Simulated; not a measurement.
# AsH₃+ (doublet): one geometry, many settings

What do other methods and options give for AsH₃+ (doublet) at this geometry, and how long do they take?

Program: an electronic-structure code, Gaussian basis. Level of theory: the settings change from run to run. These are calculated values, not measurements.

14 further runs of the same task are left out: 8 that didn't finish, 6 set aside as unsound or not needed. Runs told in other sessions of the task aren't counted.

**1. What is computed**

The geometry is a PBE0/def2-TZVP stationary point (not a proven minimum) of the parent state, kept for this charge and spin. No spin-orbit coupling is included. The filled d shell of As may be among the frozen orbitals whatever the setting's name suggests.

4 atoms, charge 1, spin multiplicity 2.

Atoms are counted from 1 here; the program's logs count them from 0.

Bond lengths: As1–H2 1.522 Å, As1–H3 1.522 Å, As1–H4 1.522 Å. Angles: H2–As1–H3 92.0°, H2–As1–H4 92.0°, H3–As1–H4 92.0°.

**2. HF (ROHF)/def2-SVP**

in.yaml reads:

```yaml
crystal:
  periodic: [false, false, false]
  atoms:
    - {symbol: As, position_ang: [0.000180, 0.000018, -0.032875]}
    - {symbol: H, position_ang: [1.259297, 0.013995, 0.821503]}
    - {symbol: H, position_ang: [-0.648855, 1.086822, 0.811601]}
    - {symbol: H, position_ang: [-0.623856, -1.102121, 0.810570]}
basis:
  gaussian: {orbitals: def2-SVP, fitting: {mean_field: def2-universal-jkfit}}
total_charge: 1
magnetization: {spin_polarized: false, initial_magnetization: 1}
hamiltonian: {xc: hf}
output: {orbitals: {seedname: orbitals}}
```

Started as:

```
$ dft run in.yaml --threads 1 --pin off --events-out ev --progress --plain --max-ram 2393MiB
```

Standard output:

```text
Functional definition: HF
  name "HF"
  cite "Fock, Z. Phys. 61, 126 (1930) doi:10.1007/BF01340294"
  parent pbe
  exchange = exact_x
  correlation = 0
320 factors; integrals over basis functions are off by at most 3.8e-1 eV
mean field evaluation 1: about -60825.1735 eV, gradient 9.4e0 eV
mean field evaluation 2: about -60825.6044 eV, gradient 2.9e0 eV
mean field evaluation 4: about -60825.6528 eV, gradient 2.1e-1 eV
mean field evaluation 8: about -60825.6531 eV, gradient 8.8e-6 eV
mean field -60825.65305464 eV, -2235.3015206496 hartree, gradient 8.8e-6 eV, S^2 0.750000; 0 other end points of the search recorded, 0 dependent functions left out
reference -60825.65305464 eV, -2235.3015206496 hartree; 18, 17 occupied and 29, 30 virtual orbitals, 320 factors
Total energy: -60825.65305464 eV, -2235.3015206496 hartree
```

Wall time 0.25 s (1 thread of Arm Neoverse V1, shared host).

**3. HF (ROHF)/6-31G**

in.yaml: that of step 2 with these lines changed.

```diff
@@ -8,3 +8,3 @@
 basis:
-  gaussian: {orbitals: def2-SVP, fitting: {mean_field: def2-universal-jkfit}}
+  gaussian: {orbitals: 6-31G}
 total_charge: 1
@@ -12,2 +12,3 @@
 hamiltonian: {xc: hf}
+scf: {lower_state_search: off}
 output: {orbitals: {seedname: orbitals}}
```

Launched as before.

Standard output:

```text
Functional definition: HF
  name "HF"
  cite "Fock, Z. Phys. 61, 126 (1930) doi:10.1007/BF01340294"
  parent pbe
  exchange = exact_x
  correlation = 0
these checks for a lower state are left out or cut short: stability, starts, cluster_reference, orbital_swaps, neighbouring_geometries, increment
346 factors; integrals over basis functions are off by at most 3.3e-4 eV
mean field evaluation 1: about -60822.7937 eV, gradient 7.5e0 eV
mean field evaluation 2: about -60822.8390 eV, gradient 7.6e0 eV
mean field evaluation 4: about -60823.1010 eV, gradient 8.3e-1 eV
mean field evaluation 8: about -60823.1016 eV, gradient 1.1e-4 eV
mean field -60823.10156856 eV, -2235.2077552657 hartree, gradient 1.4e-6 eV, S^2 0.750000; 0 other end points of the search recorded, 0 dependent functions left out
reference -60823.10156856 eV, -2235.2077552657 hartree; 18, 17 occupied and 17, 18 virtual orbitals, 346 factors
Total energy: -60823.10156856 eV, -2235.2077552657 hartree
Checks for a lower state left out: stability, starts, cluster_reference, orbital_swaps, neighbouring_geometries, increment
```

It took 0.31 s on 1 thread of Arm Neoverse V1, shared host.

**4. BCCD(T) on ROHF/def2-mTZVP**

in.yaml: that of step 3 with these lines changed.

```diff
@@ -8,7 +8,5 @@
 basis:
-  gaussian: {orbitals: 6-31G}
+  gaussian: {orbitals: def2-mTZVP}
 total_charge: 1
 magnetization: {spin_polarized: false, initial_magnetization: 1}
-hamiltonian: {xc: hf}
-scf: {lower_state_search: off}
-output: {orbitals: {seedname: orbitals}}
+correlation: {method: bccd_t, electrons: outside_noble_gas}
```

Same command.

Standard output, shortened:

```text
Functional definition: HF
  name "HF"
  cite "Fock, Z. Phys. 61, 126 (1930) doi:10.1007/BF01340294"
  parent pbe
[...]
484 factors; integrals over basis functions are off by at most 5.1e-4 eV
[...]
mean field -60832.96523960 eV, -2235.5702384903 hartree, gradient 2.1e-6 eV, S^2 0.750000; 2 other end points of the search recorded, 0 dependent functions left out
[...]
determinant -60832.96523960 eV, -2235.5702384903 hartree, with singles and doubles -60836.05740413 eV, -2235.6838734412 hartree
determinant -60829.78085952 eV, -2235.4532146811 hartree, with singles and doubles -60833.31211865 eV, -2235.5829860604 hartree
14 core orbitals not correlated: weight in the atoms' cores, before any rotation towards them, 1.000 or more for the frozen orbitals, at most 0.000 for the correlated occupied ones
reference -60832.96523960 eV, -2235.5702384903 hartree; 4, 3 occupied and 27, 28 virtual orbitals, 484 factors
second order -2.37662831 eV of doubles, -0.03244059 eV of singles
cycle   1  -3.07371174 eV  change   -1.5e-1 eV  update   1.4e-2
[...]
cycle   7  -3.08298197 eV  change   -5.6e-6 eV  update   7.4e-6
perturbative correction -0.07944978 eV, -0.0029197255 hartree
Total energy: -60836.12767134 eV, -2235.6864557135 hartree
```

Wall time 1.6 s (1 thread of Arm Neoverse V1, shared host).

From the report: correlation -3.1624 eV; largest double amplitude 0.06.

**5. CASCI(11,6)/STO-3G**

in.yaml: that of step 4 with these lines changed.

```diff
@@ -8,5 +8,7 @@
 basis:
-  gaussian: {orbitals: def2-mTZVP}
+  gaussian: {orbitals: STO-3G, fitting: {mean_field: def2-universal-jkfit}}
 total_charge: 1
 magnetization: {spin_polarized: false, initial_magnetization: 1}
-correlation: {method: bccd_t, electrons: outside_noble_gas}
+hamiltonian: {pseudopotentials: {relativity: none}}
+correlation: {active_space: {window: {electrons: 11, orbitals: 6}, fixed_orbitals: true}}
+output: {forces: true}
```

The command is unchanged.

Standard output, shortened:

```text
Functional definition: HF
  name "HF"
  cite "Fock, Z. Phys. 61, 126 (1930) doi:10.1007/BF01340294"
  parent pbe
[...]
320 factors; integrals over basis functions are off by at most 1.7e-2 eV
[...]
mean field -60157.20988394 eV, -2210.7366872136 hartree, gradient 1.3e-6 eV, S^2 0.750000; 0 other end points of the search recorded, 0 dependent functions left out
reference -60157.20988394 eV, -2210.7366872136 hartree; 18, 17 occupied and 3, 4 virtual orbitals, 320 factors
state -60157.20988394 eV, -2210.7366872136 hartree
[...]
Total energy: -60157.20988394 eV, -2210.7366872136 hartree
Atom 0 at     0.000180     0.000018    -0.032875 Å, force    -0.030452    -0.002963     5.550912 eV/Å
Atom 1 at     1.259297     0.013995     0.821503 Å, force    -0.077296    -0.000011    -1.850791 eV/Å
Atom 2 at    -0.648855     1.086822     0.811601 Å, force     0.054739    -0.074236    -1.850096 eV/Å
Atom 3 at    -0.623856    -1.102121     0.810570 Å, force     0.053009     0.077209    -1.850025 eV/Å
Dipole moment:    -0.000096    -0.000009     0.017483 e Å
```

It took 0.18 s on 1 thread of Arm Neoverse V1, shared host.

From the report: 4 determinants; active occupations 2.00, 2.00, 2.00, 2.00, 2.00, 1.00. With so small a space the active step adds no correlation: the energy is the mean field's.

**6. BCCD(T) on ROHF/def2-SVP**

in.yaml reads:

```yaml
crystal:
  periodic: [false, false, false]
  atoms:
    - {symbol: As, position_ang: [0.000180, 0.000018, -0.032875]}
    - {symbol: H, position_ang: [1.259297, 0.013995, 0.821503]}
    - {symbol: H, position_ang: [-0.648855, 1.086822, 0.811601]}
    - {symbol: H, position_ang: [-0.623856, -1.102121, 0.810570]}
basis:
  gaussian: {orbitals: def2-SVP}
total_charge: 1
magnetization: {spin_polarized: false, initial_magnetization: 1}
correlation: {method: bccd_t, electrons: outside_noble_gas}
```

Same command.

Standard output, shortened:

```text
Functional definition: HF
  name "HF"
  cite "Fock, Z. Phys. 61, 126 (1930) doi:10.1007/BF01340294"
  parent pbe
[...]
469 factors; integrals over basis functions are off by at most 1.1e-3 eV
[...]
mean field -60825.65391779 eV, -2235.3015523698 hartree, gradient 6.0e-7 eV, S^2 0.750000; 1 other end points of the search recorded, 0 dependent functions left out
[...]
determinant -60825.65391779 eV, -2235.3015523698 hartree, with singles and doubles -60829.17911420 eV, -2235.4311009484 hartree
determinant -60822.49702868 eV, -2235.1855388346 hartree, with singles and doubles -60826.37563573 eV, -2235.3280750148 hartree
14 core orbitals not correlated: weight in the atoms' cores, before any rotation towards them, 1.000 or more for the frozen orbitals, at most 0.000 for the correlated occupied ones
reference -60825.65391779 eV, -2235.3015523698 hartree; 4, 3 occupied and 29, 30 virtual orbitals, 469 factors
second order -2.77635807 eV of doubles, -0.03449291 eV of singles
cycle   1  -3.52357826 eV  change    1.6e-3 eV  update   3.2e-3
[...]
cycle   7  -3.52310510 eV  change   -1.9e-6 eV  update   2.9e-6
perturbative correction -0.08371096 eV, -0.0030763211 hartree
Total energy: -60829.26073385 eV, -2235.4341004153 hartree
```

Run time: 1.8 s. Hardware: 1 thread of Arm Neoverse V1, shared host.

From the report: correlation -3.6068 eV; largest double amplitude 0.06.

**7. CCSD/STO-3G**

in.yaml: that of step 6 with these lines changed.

```diff
@@ -8,5 +8,9 @@
 basis:
-  gaussian: {orbitals: def2-SVP}
+  gaussian: {orbitals: STO-3G}
 total_charge: 1
 magnetization: {spin_polarized: false, initial_magnetization: 1}
-correlation: {method: bccd_t, electrons: outside_noble_gas}
+hamiltonian: {xc: {name: PBE0}}
+correlation: {method: ccsd, electrons: outside_noble_gas}
+accuracy: high
+scf: {lower_state_search: off}
+output: {forces: true}
```

Same command.

Standard output, shortened:

```text
Functional definition: PBE0
  name "PBE0"
  cite "Adamo & Barone, J. Chem. Phys. 110, 6158 (1999) doi:10.1063/1.478522"
  cite "Perdew, Burke & Ernzerhof, Phys. Rev. Lett. 77, 3865 (1996) doi:10.1103/PhysRevLett.77.3865"
  parent pbe
[...]
262 factors; integrals over basis functions are off by at most 8.7e-9 eV
[...]
mean field -60187.32259870 eV, -2211.8433090698 hartree, gradient 4.6e-9 eV, S^2 0.750000; 0 other end points of the search recorded, 0 dependent functions left out
14 core orbitals not correlated: weight in the atoms' cores, before any rotation towards them, 0.992 or more for the frozen orbitals, at most 0.002 for the correlated occupied ones
reference -60157.01932199 eV, -2210.7296841911 hartree; 4, 3 occupied and 3, 4 virtual orbitals, 262 factors
second order -1.00088071 eV of doubles, -0.03899211 eV of singles
cycle   1  -1.40254153 eV  change   -3.6e-1 eV  update   5.5e-2
[...]
cycle  18  -1.63743826 eV  change   2.6e-11 eV  update  5.5e-10
[...]
Total energy: -60158.65676025 eV, -2210.7898589372 hartree
Atom 0 at     0.000180     0.000018    -0.032875 Å, force    -0.019223    -0.001871     3.505019 eV/Å
Atom 1 at     1.259297     0.013995     0.821503 Å, force     0.533689     0.006644    -1.165449 eV/Å
Atom 2 at    -0.648855     1.086822     0.811601 Å, force    -0.262448     0.454268    -1.169570 eV/Å
Atom 3 at    -0.623856    -1.102121     0.810570 Å, force    -0.252018    -0.459041    -1.170000 eV/Å
Dipole moment:    -0.000070    -0.000007     0.012743 e Å
Checks for a lower state left out: starts, cluster_reference, orbital_swaps, neighbouring_geometries, increment
```

Wall time 3.6 s (1 thread of Arm Neoverse V1, shared host).

From the report: correlation -1.6374 eV; T1 0.016; largest double amplitude 0.09. The orbitals are Kohn-Sham ones, so correlation energy and T1 don't compare with those on Hartree-Fock orbitals.

**8. NEVPT2(1,5)/6-31G**

in.yaml reads:

```yaml
crystal:
  periodic: [false, false, false]
  atoms:
    - {symbol: As, position_ang: [0.000180, 0.000018, -0.032875]}
    - {symbol: H, position_ang: [1.259297, 0.013995, 0.821503]}
    - {symbol: H, position_ang: [-0.648855, 1.086822, 0.811601]}
    - {symbol: H, position_ang: [-0.623856, -1.102121, 0.810570]}
basis:
  gaussian: {orbitals: 6-31G, fitting: {mean_field: def2-universal-jkfit}}
total_charge: 1
magnetization: {spin_polarized: false, initial_magnetization: 1}
hamiltonian: {pseudopotentials: {relativity: none}}
correlation: {method: sc_nevpt2, electrons: outside_noble_gas, active_space: {window: {electrons: 1, orbitals: 5}}}
scf: {lower_state_search: off}
```

Same command.

Standard output, shortened:

```text
Functional definition: HF
  name "HF"
  cite "Fock, Z. Phys. 61, 126 (1930) doi:10.1007/BF01340294"
  parent pbe
[...]
320 factors; integrals over basis functions are off by at most 8.0e-2 eV
[...]
mean field -60823.09866664 eV, -2235.2076486220 hartree, gradient 2.5e-6 eV, S^2 0.750000; 0 other end points of the search recorded, 0 dependent functions left out
reference -60823.09866664 eV, -2235.2076486220 hartree; 18, 17 occupied and 17, 18 virtual orbitals, 320 factors
state -60823.09866664 eV, -2235.2076486220 hartree
state -60823.09866664 eV, -2235.2076486220 hartree; corrected -60824.56198781 eV, -2235.2614246830 hartree
WARN: 4 active orbitals are nearly empty or full. The corrections depend on them more than the energy does, and are more stable in an active space without them
Total energy: -60824.56198781 eV, -2235.2614246830 hartree
Checks for a lower state left out: stability, starts, cluster_reference, orbital_swaps, neighbouring_geometries, increment
```

Run time: 0.43 s. Hardware: 1 thread of Arm Neoverse V1, shared host.

From the report: 4 determinants; active occupations 1.00, 0.00, 0.00, 0.00, 0.00. The report marks this result as in doubt.

**9. CCSDT on UHF/6-31G***

in.yaml reads:

```yaml
crystal:
  periodic: [false, false, false]
  atoms:
    - {symbol: As, position_ang: [0.000180, 0.000018, -0.032875]}
    - {symbol: H, position_ang: [1.259297, 0.013995, 0.821503]}
    - {symbol: H, position_ang: [-0.648855, 1.086822, 0.811601]}
    - {symbol: H, position_ang: [-0.623856, -1.102121, 0.810570]}
basis:
  gaussian: {orbitals: "6-31G*"}
total_charge: 1
magnetization: {spin_polarized: true, initial_magnetization: 1}
correlation: {method: ccsdt, electrons: outside_noble_gas, diis_vectors: 1}
```

Launched as before.

Standard output, shortened:

```text
Functional definition: HF
  name "HF"
  cite "Fock, Z. Phys. 61, 126 (1930) doi:10.1007/BF01340294"
  parent pbe
[...]
692 factors; integrals over basis functions are off by at most 1.3e-7 eV
[...]
mean field -60825.14428627 eV, -2235.2828237568 hartree, gradient 2.8e-6 eV, S^2 0.753362; 2 other end points of the search recorded, 0 dependent functions left out
determinant -60825.14428627 eV, -2235.2828237568 hartree, with singles and doubles -60828.03575435 eV, -2235.3890832489 hartree
determinant -60822.16921253 eV, -2235.1734918133 hartree, with singles and doubles -60825.25866198 eV, -2235.2870269867 hartree
determinant -60822.16381038 eV, -2235.1732932880 hartree, with singles and doubles -60825.26744518 eV, -2235.2873497632 hartree
14 core orbitals not correlated: weight in the atoms' cores, before any rotation towards them, 1.000 or more for the frozen orbitals, at most 0.000 for the correlated occupied ones
reference -60825.14428627 eV, -2235.2828237568 hartree; 4, 3 occupied and 23, 24 virtual orbitals, 692 factors
second order -2.21966554 eV of doubles, -0.00000000 eV of singles
cycle   1  -2.67548976 eV  change   -4.6e-1 eV  update   6.1e-2
[...]
cycle  17  -2.97997469 eV  change    1.2e-9 eV  update   7.0e-7
Total energy: -60828.12426096 eV, -2235.3923358067 hartree
```

It took 3.3 s on 1 thread of Arm Neoverse V1, shared host.

From the report: ⟨S²⟩ of the determinant 0.753 (pure doublet: 0.75); correlation -2.9800 eV; T1 0.013; largest double amplitude 0.06.

**10. CASSCF(9,6)/STO-3G**

in.yaml: that of step 9 with these lines changed.

```diff
@@ -8,5 +8,5 @@
 basis:
-  gaussian: {orbitals: "6-31G*"}
+  gaussian: {orbitals: STO-3G}
 total_charge: 1
-magnetization: {spin_polarized: true, initial_magnetization: 1}
-correlation: {method: ccsdt, electrons: outside_noble_gas, diis_vectors: 1}
+magnetization: {spin_polarized: false, initial_magnetization: 1}
+correlation: {active_space: {window: {electrons: 9, orbitals: 6}}}
```

The command is unchanged.

Standard output:

```text
Functional definition: HF
  name "HF"
  cite "Fock, Z. Phys. 61, 126 (1930) doi:10.1007/BF01340294"
  parent pbe
  exchange = exact_x
  correlation = 0
218 factors; integrals over basis functions are off by at most 7.6e-6 eV
mean field evaluation 1: about -60157.0969 eV, gradient 3.5e0 eV
mean field evaluation 2: about -60157.0938 eV, gradient 3.5e0 eV
mean field evaluation 4: about -60157.2045 eV, gradient 9.7e-2 eV
mean field evaluation 8: about -60157.2046 eV, gradient 1.2e-6 eV
mean field -60157.20455273 eV, -2210.7364912952 hartree, gradient 1.2e-6 eV, S^2 0.750000; 0 other end points of the search recorded, 0 dependent functions left out
reference -60157.20455273 eV, -2210.7364912952 hartree; 18, 17 occupied and 3, 4 virtual orbitals, 218 factors
state -60157.73351219 eV, -2210.7559301965 hartree
Total energy: -60157.73351219 eV, -2210.7559301965 hartree
```

It took 0.39 s on 1 thread of Arm Neoverse V1, shared host.

From the report: 90 determinants; active occupations 2.00, 2.00, 2.00, 1.97, 1.00, 0.03.

**11. The runs in one table**

 † marks a result that the program doubts.

```csv
level,correlated,functions,energy (eV),time
HF (ROHF)/def2-SVP,,47,-60825.6531,0.25 s
HF (ROHF)/6-31G,,35,-60823.1016,0.31 s
BCCD(T) on ROHF/def2-mTZVP,outside noble gas,45,-60836.1277,1.6 s
"CASCI(11,6)/STO-3G",,21,-60157.2099,0.18 s
BCCD(T) on ROHF/def2-SVP,outside noble gas,47,-60829.2607,1.8 s
CCSD/STO-3G (on PBE0 orbitals),outside noble gas,21,-60158.6568,3.6 s
"NEVPT2(1,5)/6-31G †",outside noble gas,35,-60824.5620,0.43 s
CCSDT on UHF/6-31G*,outside noble gas,41,-60828.1243,3.3 s
"CASSCF(9,6)/STO-3G",,21,-60157.7335,0.39 s
```

**12. What came out**

| quantity | value |
| --- | --- |
| runs | 9 |
| quickest | CASCI(11,6)/STO-3G, 0.18 s |
| slowest | CCSD/STO-3G (on PBE0 orbitals), 3.6 s |

In words: Total energies in different bases, with other cores or another treatment of relativity can't be set against each other. «valence» and «outside noble gas» are the program's key words; the logs give how many orbitals each freezes, and for Ga to Kr the 3d shell needn't follow the word's plain sense. CCSD/STO-3G (on PBE0 orbitals) took 20 times as long as CASCI(11,6)/STO-3G; the jobs differ in more than the method.
